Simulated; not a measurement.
# SnO2: short molecular dynamics

This session takes SnO2 and sets out to run short molecular dynamics at set temperatures.

Program: an electronic-structure code. Level of theory: DFT PBE, scalar-relativistic, plane waves, PAW. These are calculated values, not measurements.

### 1 The structure to begin with

The structure is tetragonal, space group I4_1/amd (No. 141). The conventional cell has a = 4.000 Å, b = 4.000 Å, c = 10.247 Å, α = 90.00°, β = 90.00°, γ = 90.00°. Sn (site symmetry -4m2) has 6 O at 2.06 to 2.09 Å as nearest neighbours. Around O (site symmetry 2mm) lie 3 Sn at 2.06 to 2.09 Å.

As a file:

```cif
data_structure
_symmetry_space_group_name_H-M 'P 1'
_symmetry_Int_Tables_number 1
_cell_length_a 5.6570
_cell_length_b 5.8526
_cell_length_c 8.9446
_cell_angle_alpha 81.209
_cell_angle_beta 71.565
_cell_angle_gamma 61.099
_cell_volume 245.95
loop_
_atom_site_label
_atom_site_type_symbol
_atom_site_fract_x
_atom_site_fract_y
_atom_site_fract_z
_atom_site_occupancy
Sn1 Sn 0.08333 0.50000 0.83333 1
Sn2 Sn 0.75000 0.50000 0.50000 1
Sn3 Sn 0.41667 0.50000 0.16667 1
Sn4 Sn 0.66667 0.00000 0.66667 1
Sn5 Sn 0.33333 0.00000 0.33333 1
Sn6 Sn 0.00000 0.00000 0.00000 1
O1 O 0.87014 0.59305 0.66667 1
O2 O 0.53681 0.59305 0.33333 1
O3 O 0.20348 0.59305 0.00000 1
O4 O 0.87986 0.90695 0.83333 1
O5 O 0.54652 0.90695 0.50000 1
O6 O 0.21319 0.90695 0.16667 1
O7 O 0.46319 0.40695 0.66667 1
O8 O 0.12986 0.40695 0.33333 1
O9 O 0.79652 0.40695 0.00000 1
O10 O 0.28681 0.09305 0.83333 1
O11 O 0.95348 0.09305 0.50000 1
O12 O 0.62014 0.09305 0.16667 1
```

It goes back to an entry of the Materials Project, which need not be the stable form.

No relaxation comes first: the listed cell is the starting point.

### 2 Reference: the perfect supercell

input.yaml reads:

```yaml
crystal:
  lattice:
    - [-4.0001372224, -4.0001372224, 0.0]
    - [-2.0000686112, -2.0000686112, 5.1236788559]
    - [-8.0002744448, 4.0001372224, 0.0]
  atoms:
    - { symbol: Sn, position: [0.0833333333, 0.5, 0.8333333333] }
    - { symbol: Sn, position: [0.75, 0.5, 0.5] }
    - { symbol: Sn, position: [0.4166666667, 0.5, 0.1666666667] }
    - { symbol: Sn, position: [0.6666666667, 0.0, 0.6666666667] }
    - { symbol: Sn, position: [0.3333333333, 0.0, 0.3333333333] }
    - { symbol: Sn, position: [0.0, 0.0, 0.0] }
    - { symbol: O, position: [0.8701440767, 0.59304518, 0.6666666667] }
    - { symbol: O, position: [0.5368107433, 0.59304518, 0.3333333333] }
    - { symbol: O, position: [0.20347741, 0.59304518, 1.0] }
    - { symbol: O, position: [0.8798559233, 0.90695482, 0.8333333333] }
    - { symbol: O, position: [0.54652259, 0.90695482, 0.5] }
    - { symbol: O, position: [0.2131892567, 0.90695482, 0.1666666667] }
    - { symbol: O, position: [0.4631892567, 0.40695482, 0.6666666667] }
    - { symbol: O, position: [0.1298559233, 0.40695482, 0.3333333333] }
    - { symbol: O, position: [0.79652259, 0.40695482, 1.0] }
    - { symbol: O, position: [0.2868107433, 0.09304518, 0.8333333333] }
    - { symbol: O, position: [0.95347741, 0.09304518, 0.5] }
    - { symbol: O, position: [0.6201440767, 0.09304518, 0.1666666667] }
  symmetry: { detect: false }
basis:
  ecutwfc: 420
kpoints:
  mp_grid: { grid: [2, 2, 2], shift: [0.5, 0.5, 0.5] }
hamiltonian:
  xc: pbe
scf:
  occupations: { method: gaussian, width: 0.1 }
output:
  forces: true
  stress: true
  eigenvalues: true
```

Run with:

```console
> dft run input.yaml --threads 4 --pin off --max-ram 5120MiB --backend cpu --events-out ev --progress --plain --runs-dir out
```

What it wrote, cut to the lines that bear on the results:

```text
Warning: RAYON_NUM_THREADS=4 ignored (pool sized by the plan → 4); use --threads N
[...]
Pseudopotentials: kind: paw
Pseudopotential: Sn, paw, valence charge 14, recommended cutoff 420 eV (normal), Sn.paw
Pseudopotential: O, paw, valence charge 6, recommended cutoff 420 eV (normal), O.paw
Functional definition: PBE
[...]
Crystal: 18 atoms, lattice volume = 245.953 Å³
Basis set: ecut = 420 eV, 4809 PW (Γ), exchange–correlation on 80×80×120 points (8 copies of the dense FFT grid, shifted against one another)
Bands: 96, of which v1, the nominal top of the filled ones, is band 78 counted from 1 (77 counted from 0)
Symmetry: 1 space group operations
k-points: 4 of 8 (time reversal used)
[...]
SCF iter   1: F=—  HF=-42952.739401 eV  |F-HF|=—  |Δ(HF+E_count)|=         —  Δρ=1.91e-3  dr2=3.86e-3  ethr=1.77e-3  ⟨swp⟩=5.0  Hψ=1496  notcnv=0  defer=21
[...]
SCF iter   7: F=-42952.746589 eV  HF=-42952.746589 eV  |F-HF|=2.17e-8  |Δ(HF+E_count)|=   8.09e-8  Δρ=5.31e-6  dr2=5.55e-8  ethr=6.41e-11  ⟨swp⟩=10.0  Hψ=1756  notcnv=0
[...]
SCF converged after 7 iterations
Free energy (F): -42952.746589 eV
[...]
E sigma→0 (E₀):  -42952.746589 eV
Fermi energy:    8.440096 eV
[...]
--- Forces (eV/Å), atoms counted from 1 ---
  atom   1  Sn     0.00335207    -0.00322103    -0.00068874
  atom   2  Sn     0.00334592    -0.00321630    -0.00068798
  atom   3  Sn     0.00334666    -0.00321217    -0.00068830
  atom   4  Sn    -0.00335047     0.00322156     0.00068851
  atom   5  Sn    -0.00334505     0.00321317     0.00068832
  atom   6  Sn    -0.00334778     0.00321339     0.00069028
  atom   7  O     -0.00448570    -0.00129696    -0.04669449
  atom   8  O     -0.00448404    -0.00129631    -0.04669486
[...]
--- Stress (GPa, compression-positive) ---
        6.025487      -0.028517       0.035532
       -0.028517       6.038067       0.036144
        0.035532       0.036144       5.597007
  P = ⅓ Tr σ = 5.8869 GPa (58.869 kbar)
--- Band table (eV) ---
[...]
```

Wall time 3.4 s (4 threads of an Arm CPU, shared host); peak memory 0.69 GiB.

### 3 A trajectory at 200 K

30 steps of 8 fs with no thermostat (constant energy), velocities drawn for 200 K, at 1.00 times the reference volume.

Edit input.yaml of step 2 so:

```diff
@@ -24,3 +24,2 @@
     - { symbol: O, position: [0.6201440767, 0.09304518, 0.1666666667] }
-  symmetry: { detect: false }
 basis:
@@ -32,3 +31,5 @@
 scf:
-  occupations: { method: gaussian, width: 0.1 }
+  occupations: { method: fermi_dirac, width: 0.02 }
+  lower_state_search: "off"
+  convergence: { dr2_threshold: 1.0e-07 }
 output:
@@ -36,2 +37,8 @@
   stress: true
-  eigenvalues: true
+md:
+  timestep: 8.0
+  n_steps: 30
+  ensemble: nve
+  temperature: 200.0
+  initial_velocities: maxwell_boltzmann
+  seed: 24900
```

Run with:

```console
> dft run input.yaml --threads 4 --pin off --max-ram 5120MiB --backend cpu --events-out ev --progress --plain --runs-dir out
```

What it wrote, cut to the lines that bear on the results:

```text
Warning: md: disabling space-group detection — thermal motion breaks the input geometry's symmetry, so no spatial operation reduces the k-mesh or symmetrises the density; time reversal is kept, so that k and −k are solved as one point where they differ and the mesh holds both, and exact [...]
Warning: output.stress: scf.convergence.dr2_threshold = 1e-7 eV (the SCF's general default) is looser than the 1.8e-9 eV advised for a printed stress (1e-10 eV for each atom of the cell: 18). What an SCF threshold leaves in a stress goes as its square root, and in the free energy as the [...]
Warning: RAYON_NUM_THREADS=4 ignored (pool sized by the plan → 4); use --threads N
[...]
[... 4 set-up lines as earlier in the session ...]
[...]
Crystal: 18 atoms, lattice volume = 245.953 Å³
Basis set: ecut = 420 eV, 4809 PW (Γ), exchange–correlation on 80×80×120 points (8 copies of the dense FFT grid, shifted against one another)
Bands: 96, of which v1, the nominal top of the filled ones, is band 78 counted from 1 (77 counted from 0)
[... 1 set-up line as earlier in the session ...]
k-points: 4 of 8 (time reversal used)
[...]
SCF iter   1: F=—  HF=-42952.739623 eV  |F-HF|=—  |Δ(HF+E_count)|=         —  Δρ=1.92e-3  dr2=3.91e-3  ethr=1.77e-3  ⟨swp⟩=6.0  Hψ=1521  notcnv=0  defer=6
[...]
md step     0: t =     0.00 fs  T =   200.0 K  F+E_penalty+E_count = -42952.74658880 eV  E_kin = 0.439484 eV  conserved = -42952.30710480 eV  P_inst = 6.0890 GPa  (7 SCF iters)
[...]
md step     1: t =     8.00 fs  T =   145.7 K  F+E_penalty+E_count = -42952.59598668 eV  E_kin = 0.320173 eV  conserved = -42952.27581386 eV  P_inst = 6.0836 GPa  (9 SCF iters)
[...]
SCF iter   1: F=—  HF=-42952.506175 eV  |F-HF|=—  |Δ(HF+E_count)|=         —  Δρ=5.15e-3  dr2=2.33e-2  ethr=1.40e-5  ⟨swp⟩=5.8  Hψ=1930  notcnv=0  defer=6
[...]
```

### 4 The output, continued: dynamics (nve) at 200 K, volume x 1.0

The log, continued, cut to the lines that bear on the results:

```text
SCF iter   2: F=—  HF=-42952.501494 eV  |F-HF|=—  |Δ(HF+E_count)|=   4.68e-3  Δρ=2.52e-3  dr2=5.99e-3  ethr=1.40e-5  ⟨swp⟩=4.2  Hψ=736  notcnv=0
[...]
md step     2: t =    16.00 fs  T =   102.4 K  F+E_penalty+E_count = -42952.50053582 eV  E_kin = 0.225033 eV  conserved = -42952.27550246 eV  P_inst = 5.8872 GPa  (9 SCF iters)
[...]
md step     9: t =    72.00 fs  T =   109.2 K  F+E_penalty+E_count = -42952.52200309 eV  E_kin = 0.239936 eV  conserved = -42952.28206681 eV  P_inst = 5.9657 GPa  (7 SCF iters)
[...]
md step    16: t =   128.00 fs  T =   101.4 K  F+E_penalty+E_count = -42952.50411279 eV  E_kin = 0.222768 eV  conserved = -42952.28134527 eV  P_inst = 6.3032 GPa  (7 SCF iters)
[...]
md step    23: t =   184.00 fs  T =   110.6 K  F+E_penalty+E_count = -42952.52694880 eV  E_kin = 0.243108 eV  conserved = -42952.28384120 eV  P_inst = 6.1380 GPa  (7 SCF iters)
[...]
Free energy (F): -42952.407786 eV
[...]
E sigma→0 (E₀):  -42952.407786 eV
Fermi energy:    8.450883 eV
[...]
--- Forces (eV/Å), atoms counted from 1 ---
  atom   1  Sn    -0.11021700     0.15845842     0.14152931
  atom   2  Sn    -0.57157794    -0.07729213    -0.26571457
  atom   3  Sn     0.19123409    -0.45147183    -0.37630565
  atom   4  Sn     0.21779296    -0.03149464    -0.50157775
  atom   5  Sn    -0.49496079     0.20864528    -0.14095236
  atom   6  Sn    -0.26446652     0.00094714     1.08130712
  atom   7  O     -1.08842900     0.13430154    -0.65468649
  atom   8  O     -0.48474705     0.18908004     0.35928158
[...]
--- Stress (GPa, compression-positive) ---
        6.325070      -0.167749       0.669595
       -0.167749       5.596022      -0.024382
        0.669595      -0.024382       5.611638
  P = ⅓ Tr σ = 5.8442 GPa (58.442 kbar)
--- MD trajectory: 30 steps, t = 0.0 → 240.0 fs ---
  final state: T = 60.4 K   F+E_penalty+E_count = -42952.40778559 eV   E_kin = 0.132661 eV
  conserved energy: peak-to-peak 3.520e-2 eV (1.956e-3 eV/atom) over 240.0 fs
```

It took 98 s on 4 threads of an Arm CPU, shared host; peak memory 0.75 GiB.

### 5 The trajectory in numbers

Step by step (energy changes from step 0; pressure with its kinetic part):

```tsv
time (fs)	T (K)	potential (meV/atom)	conserved (meV/atom)	pressure (GPa)
0.0	200	0.0	0.00	6.1
8.0	146	8.4	1.74	6.1
16.0	102	13.7	1.76	5.9
24.0	94	13.9	1.02	5.5
32.0	70	17.8	1.94	5.4
40.0	81	15.7	1.10	5.6
48.0	76	16.4	1.33	6.0
56.0	71	17.6	1.82	6.4
64.0	100	13.3	1.06	6.2
72.0	109	12.5	1.39	6.0
80.0	105	12.8	1.16	5.7
88.0	79	16.3	1.53	5.7
96.0	70	17.8	1.96	5.8
104.0	107	12.4	1.04	5.8
112.0	116	11.6	1.26	6.0
120.0	103	13.4	1.54	6.3
128.0	101	13.5	1.43	6.3
136.0	109	12.7	1.54	6.0
144.0	124	10.4	1.11	5.7
152.0	115	11.8	1.43	5.5
160.0	103	13.4	1.58	5.6
168.0	106	12.8	1.33	5.7
176.0	106	12.9	1.50	6.0
184.0	111	12.2	1.29	6.1
192.0	103	13.1	1.28	6.2
200.0	89	15.3	1.77	6.1
208.0	103	13.1	1.26	5.8
216.0	106	12.7	1.19	5.6
224.0	88	15.2	1.57	5.6
232.0	78	16.1	1.20	5.7
240.0	60	18.8	1.78	5.9
```

Frames as positions (Å) and forces (eV/Å):

```xyz
18
Lattice="-4.000 -4.000 0.000 -2.000 -2.000 5.124 -8.000 4.000 0.000" Properties=species:S:1:pos:R:3:forces:R:3 pbc="T T T" time_fs=160.0 T_K=103
Sn   -8.030    1.998    2.553    0.632   -0.227    0.519
Sn   -8.031   -2.009    2.575    1.069    0.110   -0.211
Sn   -4.021   -2.028    2.565    0.252    0.240   -0.599
Sn   -7.956    0.008   -0.009   -0.783   -0.211    0.305
Sn   -3.969    0.021    0.015   -0.800   -0.447   -0.552
Sn   -0.013   -0.020   -0.013    0.444    0.419    0.646
O    -9.973   -1.908    3.038   -0.798   -0.195    0.005
O    -5.985   -2.023    2.960   -0.707   -0.107    1.010
O   -10.014    2.093    3.064   -0.097   -0.253   -0.517
O   -11.996   -1.983    4.648    0.130   -0.180   -0.063
O    -7.994   -1.899    4.670    0.754   -0.178   -0.326
O    -4.016   -2.007    4.663    0.254   -0.102   -0.147
O    -7.856   -0.008    2.091   -0.306    0.427    0.014
O    -4.014   -0.021    2.080    0.024    0.270    0.220
O   -11.891   -0.013    2.109   -0.148    0.058   -0.432
O    -8.053    1.987    0.481   -0.068    0.369   -0.048
O    -7.992   -1.983    0.488   -0.007   -0.124   -0.177
O    -4.079   -2.014    0.441    0.156    0.132    0.353
18
Lattice="-4.000 -4.000 0.000 -2.000 -2.000 5.124 -8.000 4.000 0.000" Properties=species:S:1:pos:R:3:forces:R:3 pbc="T T T" time_fs=240.0 T_K=60
Sn   -7.949    2.028    2.601   -0.110    0.158    0.142
Sn   -7.963   -1.994    2.577   -0.572   -0.077   -0.266
Sn   -4.014   -2.000    2.517    0.191   -0.451   -0.376
Sn   -8.014    0.030    0.080    0.218   -0.031   -0.502
Sn   -4.006   -0.003   -0.017   -0.495    0.209   -0.141
Sn   -0.029   -0.021   -0.071   -0.264    0.001    1.081
O    -9.936   -1.983    3.131   -1.088    0.134   -0.655
O    -5.993   -2.089    2.981   -0.485    0.189    0.359
O   -10.024    1.837    3.032    0.243    0.401   -0.504
O   -12.009   -2.101    4.687    0.163    0.337   -0.266
O    -8.013   -2.006    4.658    0.848    0.096    0.209
O    -4.059   -2.017    4.607    0.866    0.159    0.047
O    -8.043    0.042    2.145    0.283   -0.588   -0.024
O    -4.133   -0.018    2.043    0.279    0.192    0.246
O   -12.137   -0.004    2.055    0.179    0.078    0.046
O    -7.976    2.022    0.523   -0.071   -0.360   -0.240
O    -7.936   -1.964    0.476   -0.087   -0.563    0.348
O    -3.935   -2.028    0.384   -0.097    0.116    0.496
```

### 6 Outcome

| quantity | value |
| --- | --- |
| mean temperature, second half (200 K run) | 100 K, spread 15 K |
| mean pressure, second half (200 K run) | 5.9 GPa |
| mean potential energy above the perfect cell (200 K run) | 14 meV/atom |
| mean square move, first to last frame (200 K run) | O 0.01, Sn 0.00 Å² |
| largest change of the conserved energy (200 K run) | 1.96 meV/atom |

In words: Over the second half of the 200 K run the temperature averages 100 K, with a standard deviation of 15 K; without a thermostat part of the starting kinetic energy has gone into potential energy. The conserved energy moves by 1.96 meV/atom, 7.6 % of the kinetic energy at the starting temperature. Among the stored frames no atom gets farther than 0.2 Å from its first place (drift of the whole removed), against a shortest distance of 2.06 Å, so within this short run the atoms stay near their sites. The time step is far too long for these atoms, so these means are no properties of the system. The trajectories are far too short for converged averages.
